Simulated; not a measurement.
**GeF2+ (doublet): one geometry, many settings**

Aim: run GeF2+ (doublet) at one geometry under a spread of methods and options, and see what each costs and gives.

Computed with an electronic-structure code, Gaussian basis. Level: the settings change from run to run.

28 further runs of the same task are left out: 5 for a known fault of the program, 7 that didn't finish, 16 set aside as unsound or not needed. Runs told in other sessions of the task aren't counted.

## Step 1: What is computed

The geometry is a PBE0/def2-TZVP stationary point (not a proven minimum) of the parent state, kept for this charge and spin. No spin-orbit coupling is included. The filled d shell of Ge may be among the frozen orbitals whatever the setting's name suggests.

3 atoms, charge 1, spin multiplicity 2.

Atoms are counted from 1 here; the program's logs count them from 0.

Bond lengths: Ge1–F2 1.738 Å, Ge1–F3 1.738 Å. Angles: F2–Ge1–F3 113.8°.

As a file:

```
Ge    0.0000   -0.3259    0.0000
F     0.0000    0.6230   -1.4562
F     0.0000    0.6230    1.4562
```

## Step 2: NEVPT2(5,7)/6-31G

File in.yaml:

```yaml
crystal:
  periodic: [false, false, false]
  atoms:
    - {symbol: Ge, position_ang: [0.000000, -0.325890, 0.000000]}
    - {symbol: F, position_ang: [0.000000, 0.623017, -1.456249]}
    - {symbol: F, position_ang: [0.000000, 0.623017, 1.456249]}
basis:
  gaussian: {orbitals: 6-31G}
total_charge: 1
magnetization: {spin_polarized: false, initial_magnetization: 1}
correlation: {method: sc_nevpt2, electrons: valence, active_space: {window: {electrons: 5, orbitals: 7}, states: [{multiplicity: 2, weights: [0.5, 1, 0.5, 0.5]}], root: 1}}
output: {forces: true}
```

Command:

```console
dft run in.yaml --threads 1 --pin off --events-out ev --progress --plain --max-ram 2393MiB
```

Log (excerpt; [...] marks lines left out):

```text
Functional definition: HF
  name "HF"
  cite "Fock, Z. Phys. 61, 126 (1930) doi:10.1007/BF01340294"
  parent pbe
[...]
759 factors; integrals over basis functions are off by at most 4.8e-8 eV
[...]
mean field -61865.97808401 eV, -2273.5327603215 hartree, gradient 3.1e-6 eV, S^2 0.750000; 0 other end points of the search recorded, 0 dependent functions left out
reference -61865.97808401 eV, -2273.5327603215 hartree; 25, 24 occupied and 22, 23 virtual orbitals, 759 factors
state -61867.31537483 eV, -2273.5819048526 hartree
state -61864.47097304 eV, -2273.4773750148 hartree
state -61863.16592382 eV, -2273.4294153406 hartree
state -61862.54912556 eV, -2273.4067484225 hartree
state -61867.31537483 eV, -2273.5819048526 hartree; corrected -61877.94854920 eV, -2273.9726668033 hartree
state -61864.47097304 eV, -2273.4773750148 hartree; corrected -61874.75963924 eV, -2273.8554765237 hartree
state -61863.16592382 eV, -2273.4294153406 hartree; corrected -61873.58089564 eV, -2273.8121584953 hartree
state -61862.54912556 eV, -2273.4067484225 hartree; corrected -61873.03516629 eV, -2273.7921033117 hartree
[...]
WARN: the results are in doubt because the forces break the atoms' symmetry
Total energy: -61874.75963924 eV, -2273.8554765237 hartree
Atom 0 at     0.000000    -0.325890     0.000000 Å, force     0.000000    -7.434578     8.860813 eV/Å
Atom 1 at     0.000000     0.623017    -1.456249 Å, force    -0.000000     6.604188    -8.527288 eV/Å
Atom 2 at     0.000000     0.623017     1.456249 Å, force    -0.000000     0.830390    -0.333525 eV/Å
Dipole moment:    -0.000000    -0.150697    -0.771545 e Å
In doubt: the forces break the atoms' symmetry
```

It took 17 s on 1 thread of Arm Neoverse V2, shared host.

From the report: 372 determinants; active occupations (of the averaged states) 1.76, 1.57, 1.37, 0.26, 0.03, 0.01, 0.01. The program marks this result as in doubt; its last lines say why.

## Step 3: HF (ROHF)/cc-pVDZ

File in.yaml:

```yaml
crystal:
  periodic: [false, false, false]
  atoms:
    - {symbol: Ge, position_ang: [0.000000, -0.325890, 0.000000]}
    - {symbol: F, position_ang: [0.000000, 0.623017, -1.456249]}
    - {symbol: F, position_ang: [0.000000, 0.623017, 1.456249]}
basis:
  gaussian: {orbitals: cc-pVDZ}
total_charge: 1
magnetization: {spin_polarized: false, initial_magnetization: 1}
hamiltonian: {xc: hf}
scf: {lower_state_search: light}
output: {forces: true, orbitals: {seedname: orbitals}}
```

Same command.

Log (excerpt; [...] marks lines left out):

```text
Functional definition: HF
  name "HF"
  cite "Fock, Z. Phys. 61, 126 (1930) doi:10.1007/BF01340294"
  parent pbe
[...]
589 factors; integrals over basis functions are off by at most 5.7e-4 eV
[...]
mean field -61875.75684052 eV, -2273.8921229948 hartree, gradient 9.3e-6 eV, S^2 0.750000; 0 other end points of the search recorded, 0 dependent functions left out
[...]
reference -61875.75684052 eV, -2273.8921229948 hartree; 25, 24 occupied and 30, 31 virtual orbitals, 589 factors
Total energy: -61875.75684052 eV, -2273.8921229948 hartree
Atom 0 at     0.000000    -0.325890     0.000000 Å, force     0.000000     2.575960    -0.000000 eV/Å
Atom 1 at     0.000000     0.623017    -1.456249 Å, force    -0.000000    -1.287980     1.838115 eV/Å
Atom 2 at     0.000000     0.623017     1.456249 Å, force    -0.000000    -1.287980    -1.838115 eV/Å
Dipole moment:    -0.000000    -0.835770     0.000000 e Å
```

It took 1 s on 1 thread of Arm Neoverse V2, shared host.

## Step 4: NEVPT2(7,7)/STO-3G

File in.yaml:

```yaml
crystal:
  periodic: [false, false, false]
  atoms:
    - {symbol: Ge, position_ang: [0.000000, -0.325890, 0.000000]}
    - {symbol: F, position_ang: [0.000000, 0.623017, -1.456249]}
    - {symbol: F, position_ang: [0.000000, 0.623017, 1.456249]}
basis:
  gaussian: {orbitals: STO-3G, fitting: {mean_field: def2-universal-jkfit}}
total_charge: 1
magnetization: {spin_polarized: false, initial_magnetization: 1}
correlation: {method: sc_nevpt2, electrons: valence, active_space: {window: {electrons: 7, orbitals: 7}}}
scf: {lower_state_search: full}
```

The command is unchanged.

Log (excerpt; [...] marks lines left out):

```text
Functional definition: HF
  name "HF"
  cite "Fock, Z. Phys. 61, 126 (1930) doi:10.1007/BF01340294"
  parent pbe
[...]
420 factors; integrals over basis functions are off by at most 1.6e-2 eV
[...]
mean field -61159.50886777 eV, -2247.5704954864 hartree, gradient 8.3e-7 eV, S^2 0.750000; 7 other end points of the search recorded, 0 dependent functions left out
reference -61159.50886777 eV, -2247.5704954864 hartree; 25, 24 occupied and 3, 4 virtual orbitals, 420 factors
state -61161.69454529 eV, -2247.6508176539 hartree
state -61161.69454529 eV, -2247.6508176539 hartree; corrected -61162.40676521 eV, -2247.6769912533 hartree
Total energy: -61162.40676521 eV, -2247.6769912533 hartree
```

It took 4.4 s on 1 thread of Arm Neoverse V2, shared host.

From the report: 625 determinants; active occupations 1.96, 1.95, 1.93, 1.01, 0.06, 0.05, 0.04.

## Step 5: BCCD(T) on UHF/6-31G

File in.yaml:

```yaml
crystal:
  periodic: [false, false, false]
  atoms:
    - {symbol: Ge, position_ang: [0.000000, -0.325890, 0.000000]}
    - {symbol: F, position_ang: [0.000000, 0.623017, -1.456249]}
    - {symbol: F, position_ang: [0.000000, 0.623017, 1.456249]}
basis:
  gaussian: {orbitals: 6-31G}
total_charge: 1
magnetization: {spin_polarized: true, initial_magnetization: 1}
correlation: {method: bccd_t, electrons: valence}
scf: {omitted_lower_state_checks: [cluster_reference]}
output: {forces: true}
```

Launched as before.

Log (excerpt; [...] marks lines left out):

```text
Functional definition: HF
  name "HF"
  cite "Fock, Z. Phys. 61, 126 (1930) doi:10.1007/BF01340294"
  parent pbe
[...]
410 factors; integrals over basis functions are off by at most 5.9e-4 eV
[...]
mean field -61866.12833834 eV, -2273.5382820660 hartree, gradient 1.2e-6 eV, S^2 0.778324; 0 other end points of the search recorded, 0 dependent functions left out
11 core orbitals not correlated: weight in the atoms' cores, before any rotation towards them, 1.000 or more for the frozen orbitals, at most 0.000 for the correlated occupied ones
reference -61866.12833834 eV, -2273.5382820660 hartree; 14, 13 occupied and 22, 23 virtual orbitals, 410 factors
second order -12.37606193 eV of doubles, -0.00000000 eV of singles
cycle   1  -11.40583060 eV  change    9.7e-1 eV  update   1.3e-1
[...]
cycle  16  -11.92993959 eV  change   -1.5e-6 eV  update   7.1e-7
perturbative correction -0.36563682 eV, -0.0134369053 hartree
[...]
Total energy: -61878.42391474 eV, -2273.9901361646 hartree
Atom 0 at     0.000000    -0.325890     0.000000 Å, force    -0.000000    -0.024264    -0.000000 eV/Å
Atom 1 at     0.000000     0.623017    -1.456249 Å, force     0.000000     0.012132    -0.192004 eV/Å
Atom 2 at     0.000000     0.623017     1.456249 Å, force    -0.000000     0.012132     0.192004 eV/Å
Dipole moment:     0.000000    -0.723457     0.000000 e Å
Checks for a lower state left out: cluster_reference
```

Run time: 11 s. Hardware: 1 thread of Arm Neoverse V2, shared host.

From the report: ⟨S²⟩ of the determinant 0.778 (pure doublet: 0.75); correlation -12.2956 eV; largest double amplitude 0.04.

## Step 6: CASSCF(17,10)/cc-pVDZ

File in.yaml:

```yaml
crystal:
  periodic: [false, false, false]
  atoms:
    - {symbol: Ge, position_ang: [0.000000, -0.325890, 0.000000]}
    - {symbol: F, position_ang: [0.000000, 0.623017, -1.456249]}
    - {symbol: F, position_ang: [0.000000, 0.623017, 1.456249]}
basis:
  gaussian: {orbitals: cc-pVDZ}
total_charge: 1
magnetization: {spin_polarized: false, initial_magnetization: 1}
correlation: {active_space: {window: {electrons: 17, orbitals: 10}, states: [{multiplicity: 2, weights: [1, 1, 1, 0.5]}, {multiplicity: 4, weights: [1]}], root: 2}}
scf: {lower_state_search: full}
output: {forces: true}
```

Same command.

Log (excerpt; [...] marks lines left out):

```text
Functional definition: HF
  name "HF"
  cite "Fock, Z. Phys. 61, 126 (1930) doi:10.1007/BF01340294"
  parent pbe
[...]
1011 factors; integrals over basis functions are off by at most 7.7e-8 eV
[...]
mean field -61875.75729931 eV, -2273.8921398550 hartree, gradient 3.8e-6 eV, S^2 0.750000; 6 other end points of the search recorded, 0 dependent functions left out
reference -61875.75729931 eV, -2273.8921398550 hartree; 25, 24 occupied and 30, 31 virtual orbitals, 1011 factors
state -61875.11405928 eV, -2273.8685012198 hartree
state -61873.34103205 eV, -2273.8033436710 hartree
state -61873.26703428 eV, -2273.8006243030 hartree
state -61871.05191293 eV, -2273.7192200949 hartree
state -61870.20304915 eV, -2273.6880249264 hartree
[...]
WARN: the results are in doubt because the forces break the atoms' symmetry
Total energy: -61873.26703428 eV, -2273.8006243030 hartree
Atom 0 at     0.000000    -0.325890     0.000000 Å, force     0.000000    -7.035956     9.519118 eV/Å
Atom 1 at     0.000000     0.623017    -1.456249 Å, force    -0.000000     6.619356    -7.918759 eV/Å
Atom 2 at     0.000000     0.623017     1.456249 Å, force    -0.000000     0.416600    -1.600360 eV/Å
Dipole moment:     0.004421    -0.141825    -0.866363 e Å
In doubt: the forces break the atoms' symmetry
```

Run time: 30 s. Hardware: 1 thread of Arm Neoverse V2, shared host.

From the report: 450 determinants; active occupations (of the averaged states) 2.00, 2.00, 2.00, 2.00, 2.00, 1.90, 1.77, 1.53, 1.45, 0.35. The program marks this result as in doubt; its last lines say why.

## Step 7: The runs in one table

Where basis and cores are those of an earlier UCCSDT(Q)/cc-pVDZ run (-61888.4954 eV), and the records show the same count of frozen orbitals and kind of state, the miss against it is given; a blank cell means that this couldn't be shown. † marks a result that the program doubts.

```
                                                 level  correlated  functions  energy (eV)  from UCCSDT(Q) (meV)   time
    NEVPT2(5,7)/6-31G (excited root 1 of an average) †     valence         47  -61874.7596                         17 s
                                     HF (ROHF)/cc-pVDZ                     55  -61875.7568               12738.6    1 s
                                    NEVPT2(7,7)/STO-3G     valence         28  -61162.4068                        4.4 s
                                  BCCD(T) on UHF/6-31G     valence         47  -61878.4239                         11 s
CASSCF(17,10)/cc-pVDZ (excited root 2 of an average) †                     55  -61873.2670                         30 s
```

## Step 8: What came out

```
quantity                                                         value
    runs                                                             5
quickest                                        HF (ROHF)/cc-pVDZ, 1 s
 slowest  CASSCF(17,10)/cc-pVDZ (excited root 2 of an average) †, 30 s
```

**Reading.** Total energies in different bases, with other cores or another treatment of relativity can't be set against each other. CASSCF(17,10)/cc-pVDZ (excited root 2 of an average) † took 29 times as long as HF (ROHF)/cc-pVDZ; the jobs differ in more than the method. Hartree-Fock, CASSCF and CASCI lack dynamic correlation by design.
